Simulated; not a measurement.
# Au on a two-dimensional sheet of SnO: a probe moved over the surface at fixed height, part 2 of 2

Aim: map the energy of Au on a two-dimensional sheet of SnO (4 atoms of substrate and one adsorbate in a 1 × 1 cell) over two coordinates, and find its wells, ridges and stiffness.

DFT PBE+D3(BJ), scalar-relativistic, plane waves, PAW. Earlier steps stand in the parts before.

### Step 8. Grid point (2/8, 3/8) of the map's two axes

input.yaml

```yaml
crystal:
  lattice:
    - [3.8201707215, 0.0, 0.0]
    - [0.0, 3.8201707215, 0.0]
    - [0.0, 0.0, 19.3630363687]
  atoms:
    - { symbol: Sn, position: [0.5, 0.0, 0.2065791709] }
    - { symbol: O, position: [0.0, 0.0, 0.2675984327] }
    - { symbol: O, position: [0.5, 0.5, 0.2675984327] }
    - { symbol: Sn, position: [0.0, 0.5, 0.3286176944] }
    - { symbol: Au, position: [0.25, 0.875, 0.4422362385], spin: 1.0 }
basis:
  ecutwfc: 420
kpoints:
  mp_grid: { grid: [7, 7, 1] }
hamiltonian:
  xc: pbe
  pseudopotentials: { kind: paw, paw: { folder: soft_1 } }
  dispersion: d3bj
scf:
  occupations: { method: gaussian, width: 0.05 }
output:
  forces: true
  eigenvalues: true
  populations: true
magnetization:
  spin_polarized: true
efield:
  axis: 3
  dipole_correction: true
  ramp_width: 0.04
```

Command:

```bash
> dft run input.yaml --threads 1 --pin off --max-ram 3072MiB --backend cpu --events-out ev --progress --plain --runs-dir out
```

The program printed, shortened:

```text
[...]
WARN: the starting moments were not kept: the SCF closed with an absolute magnetisation of 9.7e-5 μB, where they sum to 1 μB in size (1 site). That is at most 0.1 of that sum. Measured as dr2_m measures the in/out step, that magnetisation stands 8.7e-10 eV from none, at or under the [...]
SCF converged after 22 iterations
Magnetization: 0.0001 μB (29.5000 up, 29.5000 down)
Absolute magnetization: 0.0001 μB (∫|ρ↑−ρ↓|, with the PAW one-centre terms)
Spin contamination: 0.0000 ħ² per cell (⟨S²⟩ above its minimum at these occupations)
Per-site moments (μB) at R_I (Å): [(1.345871293406686e-7, 0.9264653860775078), (6.3672036101993195e-6, 0.9264653856573304), (1.0432253874784452e-5, 0.9264653856573304), (7.922452636132902e-6, 0.9264653856573304), (2.162639463963941e-5, 1.1523707230337226)]
Free energy (F): -26333.978467 eV
[...]
E sigma→0 (E₀):  -26333.976286 eV
Entropy (-TS):   -0.004363 eV (-0.873 meV/atom)
Fermi energy:    0.583342 eV
Dipole field:    D = -0.057175 V/Å  (p = -0.089286 e·Å, saw-weighted, corrected)
Work function:   Φ+ = 5.0459 eV   Φ− = 3.9389 eV
Levels:          The Fermi level and band energies are counted from a zero that moves with the ramp; work functions are not
[...]
--- Forces (eV/Å), atoms counted from 1 ---
  atom   1  Sn     0.01996975     0.00666991     0.13693138
  atom   2  O     -0.07855330    -0.05511769    -0.11258906
  atom   3  O     -0.04524574    -0.01616797     0.13915245
  atom   4  Sn     0.27817127     0.01904623     0.55405101
  atom   5  Au    -0.17433783     0.04556869    -0.71754093
[...]
--- Band table (eV; the first three rows and the last of 50) ---
[...]
--- Löwdin populations: 5 sites ---
  site symbol       q [e]    m [muB]
     0     Sn     13.1663     0.0000
     1      O      6.7594     0.0000
     2      O      6.7558     0.0000
     3     Sn     13.1643     0.0000
     4     Au     18.9749     0.0000
  spilling = 0.003038 (of n_electrons = 59.000000)
```

Wall time 95 s (1 thread of AMD EPYC 7R43 (Zen 3), shared host); peak memory 0.68 GiB.

This gives work function 5.05 eV (top face), 3.94 eV (bottom face); dipole along +c -0.089 e·Å per cell.

### Step 9. Point (1/8, 1/8) of the map's two axes

Edit input.yaml of step 8 so:

```diff
@@ -10,3 +10,3 @@
     - { symbol: Sn, position: [0.0, 0.5, 0.3286176944] }
-    - { symbol: Au, position: [0.25, 0.875, 0.4422362385], spin: 1.0 }
+    - { symbol: Au, position: [0.125, 0.625, 0.4422362385], spin: 1.0 }
 basis:
@@ -25,2 +25,6 @@
   populations: true
+  write_density: true
+  write_potential: true
+  elf: true
+  volumetric_format: npy
 magnetization:
```

Command:

```bash
> dft run input.yaml --threads 1 --pin off --max-ram 3072MiB --backend cpu --events-out ev --progress --plain --runs-dir out
```

The program printed, shortened:

```text
Warning: RAYON_NUM_THREADS=1 ignored (pool sized by the plan → 1); use --threads N
[...]
[... 5 set-up lines as earlier in the session ...]
[...]
Crystal: 5 atoms, lattice volume = 282.578 Å³
Basis set: ecut = 420 eV, 5545 PW (Γ), exchange–correlation on 54×54×270 points (8 copies of the dense FFT grid, shifted against one another)
Bands: 36, of which v1, the nominal top of the filled ones, is band 30 counted from 1 (29 counted from 0)
Symmetry: 2 space group operations
k-points: 16 of 49 (time reversal used)
[...]
Starting moments: Σ|m| = 1 μB on 1 of 5 sites
[...]
WARN: The output density's exchange-correlation potential varies sharply where the density is thin. Do not read a vacuum level from v_tot or v_xc, or from such a field of the output density. On a cell that repeats whose density bears no net charge and no dipole along the vacuum's axis use [...]
Free energy (F): -26333.321409 eV
[...]
E sigma→0 (E₀):  -26333.320263 eV
Entropy (-TS):   -0.002292 eV (-0.458 meV/atom)
Fermi energy:    1.154176 eV
Dipole field:    D = -0.061334 V/Å  (p = -0.095781 e·Å, saw-weighted, corrected)
Work function:   Φ+ = 4.5879 eV   Φ− = 3.4004 eV
Levels:          The Fermi level and band energies are counted from a zero that moves with the ramp; work functions are not
[...]
--- Forces (eV/Å), atoms counted from 1 ---
  atom   1  Sn     0.00842075     0.00842075     0.03062745
  atom   2  O      0.00199195    -0.09307722     0.23974856
  atom   3  O     -0.09307722     0.00199195     0.23974856
  atom   4  Sn    -0.83849096    -0.83849096    -4.60196253
  atom   5  Au     0.92115762     0.92115762     4.09184205
[...]
--- Band table (eV; the first three rows and the last of 32) ---
[...]
--- Löwdin populations: 5 sites ---
  site symbol       q [e]    m [muB]
     0     Sn     13.1673     0.0059
     1      O      6.7647     0.0285
     2      O      6.7647     0.0285
     3     Sn     13.1316     0.1152
     4     Au     18.9416     0.1409
  spilling = 0.003901 (of n_electrons = 59.000000)
```

It took 69 s on 1 thread of AMD EPYC 7R43 (Zen 3), shared host; peak memory 0.63 GiB.

This gives work function 4.59 eV (top face), 3.40 eV (bottom face); dipole along +c -0.096 e·Å per cell.

### Step 10. The same system, input altered

Edit input.yaml of step 9 so:

```diff
@@ -19,4 +19,6 @@
   dispersion: d3bj
+  hubbard: { sites: [{ species: Au, l: d, u_eff: 20.0 }] }
 scf:
   occupations: { method: gaussian, width: 0.05 }
+  max_iter: 100
 output:
@@ -24,7 +26,2 @@
   eigenvalues: true
-  populations: true
-  write_density: true
-  write_potential: true
-  elf: true
-  volumetric_format: npy
 magnetization:
```

Command:

```bash
> dft run input.yaml --threads 1 --pin off --max-ram 3072MiB --backend cpu --events-out ev --progress --plain --runs-dir out
```

The program printed, shortened:

```text
Warning: RAYON_NUM_THREADS=1 ignored (pool sized by the plan → 1); use --threads N
Sn: projections on atomic orbitals take those of the free atom [Kr] 4d10 5s2 5p2, of charge +0.00 (hamiltonian.pseudopotentials.projection_atoms); the dataset's partial waves leave at most 5.1e-6 of an orbital's norm unspanned inside its sphere
O: projections on atomic orbitals take those of the free atom [He] 2s2 2p4, of charge +0.00 (hamiltonian.pseudopotentials.projection_atoms); the dataset's partial waves leave at most 1.9e-8 of an orbital's norm unspanned inside its sphere
Au: projections on atomic orbitals take those of the free atom [Kr 4d10 4f14] 5s2 5p6 5d10 6s1, of charge +0.00 (hamiltonian.pseudopotentials.projection_atoms); the dataset's partial waves leave at most 9.9e-5 of an orbital's norm unspanned inside its sphere
[...]
[... 1 set-up line as earlier in the session ...]
[...]
Per-site moments (μB) at R_I (Å): [(0.0007609047791128787, 0.9264653860775078), (0.02774324535915563, 0.9264653856573304), (0.027743245359155497, 0.9264653856573304), (0.02693599605865893, 0.9264653856573304), (0.02307467444902412, 0.9492926649926908)]
Free energy (F): -26332.191055 eV
[...]
E sigma→0 (E₀):  -26332.189973 eV
Entropy (-TS):   -0.002162 eV (-0.432 meV/atom)
Fermi energy:    1.095810 eV
Dipole field:    D = -0.091955 V/Å  (p = -0.143600 e·Å, saw-weighted, corrected)
Work function:   Φ+ = 4.9994 eV   Φ− = 3.2189 eV
Levels:          The Fermi level and band energies are counted from a zero that moves with the ramp; work functions are not
[...]
--- Forces (eV/Å), atoms counted from 1 ---
  atom   1  Sn     0.00402024     0.00402024     0.03040541
  atom   2  O      0.01628432    -0.13251087     0.22390399
  atom   3  O     -0.13251087     0.01628432     0.22390399
  atom   4  Sn    -1.07056210    -1.07056210    -5.81208481
  atom   5  Au     1.18278684     1.18278684     5.33386580
[...]
--- Band table (eV; the first three rows and the last of 32) ---
[...]
Occupation matrices written to <dir>
```

It took 43 s on 1 thread of AMD EPYC 7R43 (Zen 3), shared host; peak memory 0.69 GiB.

### Step 11. A look at that input

The program finished normally, with warnings (filled band counts differ across k points, stability check not made). That alone doesn't make the input a sound one.

In the input, hamiltonian.hubbard.sites is [{species: Au, l: d, u_eff: 20.0}]. The U is far outside the few eV that correlated shells need; it reshapes the shell's occupations.

The way back: delete hamiltonian.hubbard.sites.

```tsv
run	ending	energy change	gap (eV)	abs. moment (μB)	force (eV/Å)	cycles	time
step 9	converged	0	0.00	0.36	4.75	23	69 s
altered	converged	+226.1 meV/atom (Hubbard term changed: no physical gain or loss)	0.00	0.34	6.01	16	43 s
```

Changing the Hubbard U moves the energy by +226.1 meV/atom, and the largest force goes from 4.75 to 6.01 eV/Å. The U term adds an energy of its own, so the shift says nothing about which run is better.

### Step 12. Point (3/8, 3/8) of the map's two axes

Edit input.yaml of step 9 so:

```diff
@@ -10,3 +10,3 @@
     - { symbol: Sn, position: [0.0, 0.5, 0.3286176944] }
-    - { symbol: Au, position: [0.125, 0.625, 0.4422362385], spin: 1.0 }
+    - { symbol: Au, position: [0.375, 0.875, 0.4422362385], spin: 1.0 }
 basis:
@@ -25,6 +25,2 @@
   populations: true
-  write_density: true
-  write_potential: true
-  elf: true
-  volumetric_format: npy
 magnetization:
```

Command:

```bash
> dft run input.yaml --threads 1 --pin off --max-ram 3072MiB --backend cpu --events-out ev --progress --plain --runs-dir out
```

The program printed, shortened:

```text
[...]
WARN: the starting moments were not kept: the SCF closed with an absolute magnetisation of 1.8e-5 μB, where they sum to 1 μB in size (1 site). That is at most 0.1 of that sum. Measured as dr2_m measures the in/out step, that magnetisation stands 2.4e-11 eV from none, at or under the [...]
SCF converged after 20 iterations
Magnetization: -0.0000 μB (29.5000 up, 29.5000 down)
Absolute magnetization: 0.0000 μB (∫|ρ↑−ρ↓|, with the PAW one-centre terms)
Spin contamination: 0.0000 ħ² per cell (⟨S²⟩ above its minimum at these occupations)
Per-site moments (μB) at R_I (Å): [(1.0639888074180094e-8, 0.9264653860775078), (-1.261391248098096e-6, 0.9264653856573304), (-1.2613912480157702e-6, 0.9264653856573304), (-1.2669060084070075e-6, 0.9264653856573304), (-4.984701100247873e-6, 1.233677050485462)]
Free energy (F): -26333.901491 eV
[...]
E sigma→0 (E₀):  -26333.899691 eV
Entropy (-TS):   -0.003600 eV (-0.720 meV/atom)
Fermi energy:    0.428407 eV
Dipole field:    D = -0.060349 V/Å  (p = -0.094243 e·Å, saw-weighted, corrected)
Work function:   Φ+ = 5.1947 eV   Φ− = 4.0262 eV
Levels:          The Fermi level and band energies are counted from a zero that moves with the ramp; work functions are not
[...]
--- Forces (eV/Å), atoms counted from 1 ---
  atom   1  Sn     0.00510893     0.00510893     0.24605080
  atom   2  O     -0.04701943    -0.03955568    -0.12800402
  atom   3  O     -0.03955568    -0.04701943    -0.12800402
  atom   4  Sn     0.19319580     0.19319580     1.03699634
  atom   5  Au    -0.11172501    -0.11172501    -1.02704007
[...]
--- Band table (eV; the first three rows and the last of 32) ---
[...]
--- Löwdin populations: 5 sites ---
  site symbol       q [e]    m [muB]
     0     Sn     13.1640    -0.0000
     1      O      6.7542    -0.0000
     2      O      6.7542    -0.0000
     3     Sn     13.1632    -0.0000
     4     Au     18.9980    -0.0000
  spilling = 0.002821 (of n_electrons = 59.000000)
```

Wall time 51 s (1 thread of AMD EPYC 7R43 (Zen 3), shared host); peak memory 0.64 GiB.

Read from this run: work function 5.19 eV (top face), 4.03 eV (bottom face); dipole along +c -0.094 e·Å per cell.

### Step 13. The map

15 points were computed, 49 more follow by symmetry. Energies in eV, from the lowest computed point:

| position of Au5 along the second surface vector, from above Sn4 ↓, position of Au5 along the first surface vector, from above Sn4 → | 0/8 | 1/8 | 2/8 | 3/8 | 4/8 | 5/8 | 6/8 | 7/8 |
| --- | --- | --- | --- | --- | --- | --- | --- | --- |
| 7/8 | 1.13 | 0.90 | 0.43 | 0.14 | 0.07 | 0.14 | 0.43 | 0.90 |
| 6/8 | 0.50 | 0.43 | 0.31 | 0.24 | 0.23 | 0.24 | 0.31 | 0.43 |
| 5/8 | 0.11 | 0.14 | 0.24 | 0.31 | 0.34 | 0.31 | 0.24 | 0.14 |
| 4/8 | 0.00 | 0.07 | 0.23 | 0.34 | 0.38 | 0.34 | 0.23 | 0.07 |
| 3/8 | 0.11 | 0.14 | 0.24 | 0.31 | 0.34 | 0.31 | 0.24 | 0.14 |
| 2/8 | 0.50 | 0.43 | 0.31 | 0.24 | 0.23 | 0.24 | 0.31 | 0.43 |
| 1/8 | 1.13 | 0.90 | 0.43 | 0.14 | 0.07 | 0.14 | 0.43 | 0.90 |
| 0/8 | 1.49 | 1.13 | 0.50 | 0.11 | 0.00 | 0.11 | 0.50 | 1.13 |

Geometry at the lowest point:

```xyz
5
Lattice="3.820 0.000 0.000 0.000 3.820 0.000 0.000 0.000 19.363" Properties=species:S:1:pos:R:3 pbc="T T T"
Sn    1.910    0.000    4.000
O     0.000    0.000    5.181
O     1.910    1.910    5.181
Sn    0.000    1.910    6.363
Au    0.000    3.820    8.563
```

On the same grid, work function of the top face (eV):

```csv
"position of Au5 along the second surface vector, from above Sn4 ↓, position of Au5 along the first surface vector, from above Sn4 →",0/8,1/8,2/8,3/8,4/8,5/8,6/8,7/8
7/8,4.59,4.59,4.67,4.80,4.90,4.80,4.67,4.59
6/8,4.60,4.67,4.87,5.05,5.10,5.05,4.87,4.67
5/8,4.73,4.80,5.05,5.19,5.25,5.19,5.05,4.80
4/8,4.84,4.90,5.10,5.25,5.31,5.25,5.10,4.90
3/8,4.73,4.80,5.05,5.19,5.25,5.19,5.05,4.80
2/8,4.60,4.67,4.87,5.05,5.10,5.05,4.87,4.67
1/8,4.59,4.59,4.67,4.80,4.90,4.80,4.67,4.59
0/8,4.47,4.59,4.60,4.73,4.84,4.73,4.60,4.59
```

Energy (eV) at eleven even steps along the easiest path on the interpolated surface, from (0/8, 4/8) of the map's two axes: 0.00, 0.01, 0.06, 0.14, 0.23, 0.27, 0.25, 0.16, 0.07, 0.02, 0.00.

### Step 14. What came out

The summary covers parts 1 to 2.

| quantity | value |
| --- | --- |
| lowest point | a bridge site between two Sn atoms, over a second-layer O atom, (0/8, 4/8) of the map's two axes |
| highest computed point | (0/8, 0/8) of the map's two axes, 1.49 eV above the lowest |
| work function of the top face (eV) | 4.47 at (0/8, 0/8) of the map's two axes to 5.31 at (4/8, 4/8) of the map's two axes; 4.84 at the lowest point |
| time for all points | 16 min on 1 thread, shared host |
| step 10, run with hubbard.sites [{species: Au, l: d, u_eff: 20.0}] (against step 9) | converged, 16 SCF cycles; not a sound result |

The lowest computed point is at a bridge site between two Sn atoms, over a second-layer O atom, (0/8, 4/8) of the map's two axes; the map holds 2 wells of about this depth. No other kind of well shows on this grid. The highest computed point, the top site over a surface Sn atom, (0/8, 0/8) of the map's two axes, lies 1.49 eV above the lowest. On the interpolated surface the easiest way out of the lowest well to a well of the same energy at a bridge site between two Sn atoms, over a second-layer O atom, (4/8, 0/8) of the map's two axes passes a barrier of about 0.27 eV. The host is rigid and the atom is kept to this plane, so wells and barriers of the map are not those of diffusion. The runs treat Au without spin-orbit coupling.
